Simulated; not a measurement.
**Hf(C6H5F)2 (C12H10F2Hf): trial inputs and their diagnosis**

2 inputs were typed for Hf(C6H5F)2 (C12H10F2Hf). Each is run as it stands; the log then has to tell whether the result can be used.

The runs use an electronic-structure code, Gaussian basis; the settings change from run to run.

4 further runs of the same task are left out: 3 that didn't finish, 1 set aside as unsound or not needed. Runs told in other sessions of the task aren't counted.

### Step 1. The geometry

The structure was relaxed beforehand with r2SCAN-D4/def2-SVP. Hf takes a core potential in def2 sets; no spin-orbit term is included.

25 atoms, charge 0, spin multiplicity 1.

Atoms are counted from 1 here; the program's logs count them from 0.

Bond lengths: Hf1–C2 2.485 Å, Hf1–C4 2.406 Å, Hf1–C5 2.328 Å, Hf1–C6 2.371 Å, Hf1–C7 2.365 Å, Hf1–C8 2.420 Å, Hf1–C14 2.412 Å, Hf1–C16 2.390 Å, Hf1–C17 2.414 Å, Hf1–C18 2.442 Å, Hf1–C19 2.377 Å, Hf1–C20 2.363 Å, C2–F3 1.347 Å, C2–C4 1.410 Å, C2–C8 1.416 Å, C4–C5 1.458 Å, C4–H9 1.091 Å, C5–C6 1.429 Å and more. Angles: C2–Hf1–C4 33.5°, C2–Hf1–C5 61.3°, C2–Hf1–C6 71.2°, C2–Hf1–C7 61.0°, C2–Hf1–C8 33.5°, C2–Hf1–C14 147.2°, C2–Hf1–C16 132.1°, C2–Hf1–C17 128.8°, C2–Hf1–C18 136.7°, C2–Hf1–C19 149.7°, C2–Hf1–C20 157.6°, C4–Hf1–C5 35.8°, C4–Hf1–C6 63.0°, C4–Hf1–C7 74.4°, C4–Hf1–C8 61.9°, C4–Hf1–C14 113.8°, C4–Hf1–C16 105.7°, C4–Hf1–C17 122.3° and more.

### Step 2. Attempt 1

in.yaml reads:

```yaml
crystal:
  periodic: [false, false, false]
  atoms:
    - {symbol: Hf, position_ang: [0.018050, 0.343815, -0.004272]}
    - {symbol: C, position_ang: [-0.387304, 1.305095, 2.251168]}
    - {symbol: F, position_ang: [-0.755212, 2.567452, 2.545293]}
    - {symbol: C, position_ang: [-1.392730, 0.365662, 1.944285]}
    - {symbol: C, position_ang: [-0.980821, -0.994074, 1.617349]}
    - {symbol: C, position_ang: [0.407303, -1.334532, 1.624259]}
    - {symbol: C, position_ang: [1.402867, -0.326172, 1.792512]}
    - {symbol: C, position_ang: [0.993495, 1.032122, 2.100333]}
    - {symbol: H, position_ang: [-2.444253, 0.636671, 2.046997]}
    - {symbol: H, position_ang: [-1.739016, -1.761651, 1.456016]}
    - {symbol: H, position_ang: [0.710435, -2.363303, 1.418490]}
    - {symbol: H, position_ang: [2.463461, -0.579737, 1.773330]}
    - {symbol: H, position_ang: [1.724182, 1.817063, 2.301545]}
    - {symbol: C, position_ang: [-0.660284, -1.254232, -1.679363]}
    - {symbol: F, position_ang: [-1.288678, -2.427245, -1.498716]}
    - {symbol: C, position_ang: [-1.437413, -0.079920, -1.851529]}
    - {symbol: C, position_ang: [-0.732739, 1.153430, -2.151011]}
    - {symbol: C, position_ang: [0.685989, 1.181386, -2.199033]}
    - {symbol: C, position_ang: [1.454018, 0.024381, -1.871279]}
    - {symbol: C, position_ang: [0.753770, -1.225023, -1.610595]}
    - {symbol: H, position_ang: [-2.524813, -0.148822, -1.894580]}
    - {symbol: H, position_ang: [-1.308896, 2.061689, -2.340064]}
    - {symbol: H, position_ang: [1.198767, 2.122585, -2.414248]}
    - {symbol: H, position_ang: [2.542285, 0.034965, -1.934698]}
    - {symbol: H, position_ang: [1.297549, -2.151627, -1.422210]}
basis:
  gaussian: {orbitals: def2-SVPD, fitting: {mean_field: cc-pVTZ-jkfit}}
hamiltonian: {xc: {name: wB97X-V}}
scf: {lower_state_search: off}
```

Started as:

```console
dft run in.yaml --threads 4 --pin off --events-out ev --progress --plain --max-ram 6963MiB
```

Output:

```text
Functional definition: wB97X-V
  name "wB97X-V"
  cite "Mardirossian & Head-Gordon, Phys. Chem. Chem. Phys. 16, 9904 (2014) doi:10.1039/C3CP54374A"
  cite "Becke, J. Chem. Phys. 107, 8554 (1997) doi:10.1063/1.475007"
  cite "Vydrov & Van Voorhis, J. Chem. Phys. 133, 244103 (2010) doi:10.1063/1.3521275"
  parameter omega = 0.3/bohr
  parameter cx = 0.167
  parameter cx1 = 0.603
  parameter cx2 = 1.194
  parameter css0 = 0.556
  parameter css1 = -0.257
  parameter cos0 = 1.219
  parameter cos1 = -1.850
  parameter b = 6.0
  parameter c = 0.01
  exchange = spin_sum(e_x_unif_sr(omega)*poly(b97_u_x, 1 - cx, cx1, cx2)) + cx*exact_x_sr(omega) + exact_x_lr(omega)
  correlation = spin_sum(e_c_pw_same_spin*poly(b97_u_same, css0, css1))
      + integral(e_c_pw_opposite_spin*poly(b97_u_opposite, cos0, cos1)) + vv10(b, c)
these checks for a lower state are left out or cut short: stability, starts, cluster_reference, orbital_swaps, neighbouring_geometries, increment
Error: <dir> the basis set cc-pVTZ-JKFIT has no functions for Hf
```

Run time: 0.2 s. Hardware: 4 threads of AMD EPYC 7R43, shared host.

Diagnosis: The program refused the input. The fitting set named has no entry for an element of this molecule. Cure: leave the fitting key out, or name a set that covers all elements and suits the basis.

### Step 3. Attempt 2

in.yaml reads:

```yaml
crystal:
  periodic: [false, false, false]
  atoms:
    - {symbol: Hf, position_ang: [0.018050, 0.343815, -0.004272]}
    - {symbol: C, position_ang: [-0.387304, 1.305095, 2.251168]}
    - {symbol: F, position_ang: [-0.755212, 2.567452, 2.545293]}
    - {symbol: C, position_ang: [-1.392730, 0.365662, 1.944285]}
    - {symbol: C, position_ang: [-0.980821, -0.994074, 1.617349]}
    - {symbol: C, position_ang: [0.407303, -1.334532, 1.624259]}
    - {symbol: C, position_ang: [1.402867, -0.326172, 1.792512]}
    - {symbol: C, position_ang: [0.993495, 1.032122, 2.100333]}
    - {symbol: H, position_ang: [-2.444253, 0.636671, 2.046997]}
    - {symbol: H, position_ang: [-1.739016, -1.761651, 1.456016]}
    - {symbol: H, position_ang: [0.710435, -2.363303, 1.418490]}
    - {symbol: H, position_ang: [2.463461, -0.579737, 1.773330]}
    - {symbol: H, position_ang: [1.724182, 1.817063, 2.301545]}
    - {symbol: C, position_ang: [-0.660284, -1.254232, -1.679363]}
    - {symbol: F, position_ang: [-1.288678, -2.427245, -1.498716]}
    - {symbol: C, position_ang: [-1.437413, -0.079920, -1.851529]}
    - {symbol: C, position_ang: [-0.732739, 1.153430, -2.151011]}
    - {symbol: C, position_ang: [0.685989, 1.181386, -2.199033]}
    - {symbol: C, position_ang: [1.454018, 0.024381, -1.871279]}
    - {symbol: C, position_ang: [0.753770, -1.225023, -1.610595]}
    - {symbol: H, position_ang: [-2.524813, -0.148822, -1.894580]}
    - {symbol: H, position_ang: [-1.308896, 2.061689, -2.340064]}
    - {symbol: H, position_ang: [1.198767, 2.122585, -2.414248]}
    - {symbol: H, position_ang: [2.542285, 0.034965, -1.934698]}
    - {symbol: H, position_ang: [1.297549, -2.151627, -1.422210]}
basis:
  gaussian: {orbitals: def2-SVPD}
total_charge: 1
magnetization: {spin_polarized: true, initial_magnetization: 1}
hamiltonian: {xc: {name: HF}}
correlation: {method: mp2, frozen_orbitals: {Hf: 9}}
scf: {lower_state_search: light}
output: {forces: true}
```

Same command.

Output:

```text
Functional definition: HF
  name "HF"
  cite "Fock, Z. Phys. 61, 126 (1930) doi:10.1007/BF01340294"
  parent pbe
  exchange = exact_x
  correlation = 0
Error: "frozen_orbitals" has no count for C
```

Run time: 0.1 s. Hardware: 4 threads of AMD EPYC 7R43, shared host.

What is wrong: The program refused the input. Frozen orbitals are typed for one element alone, and the program wants a count for each. It also asks for charge 1 and multiplicity 2, another species or state than the molecule above. Cure: leave frozen_orbitals out, or give every element a count that its core really has, and set charge and spin to those of the species named.

### Step 4. Summary

```tsv
attempt	level	ended	cause	time
1	wB97X-V/def2-SVPD	refused	the fitting set named has no entry for an element of this molecule	0.2 s
2	MP2/def2-SVPD	refused	frozen orbitals are typed for one element alone, and the program wants a count for each	0.1 s
```

In words: 2 refused. A refusal costs next to no computing time.
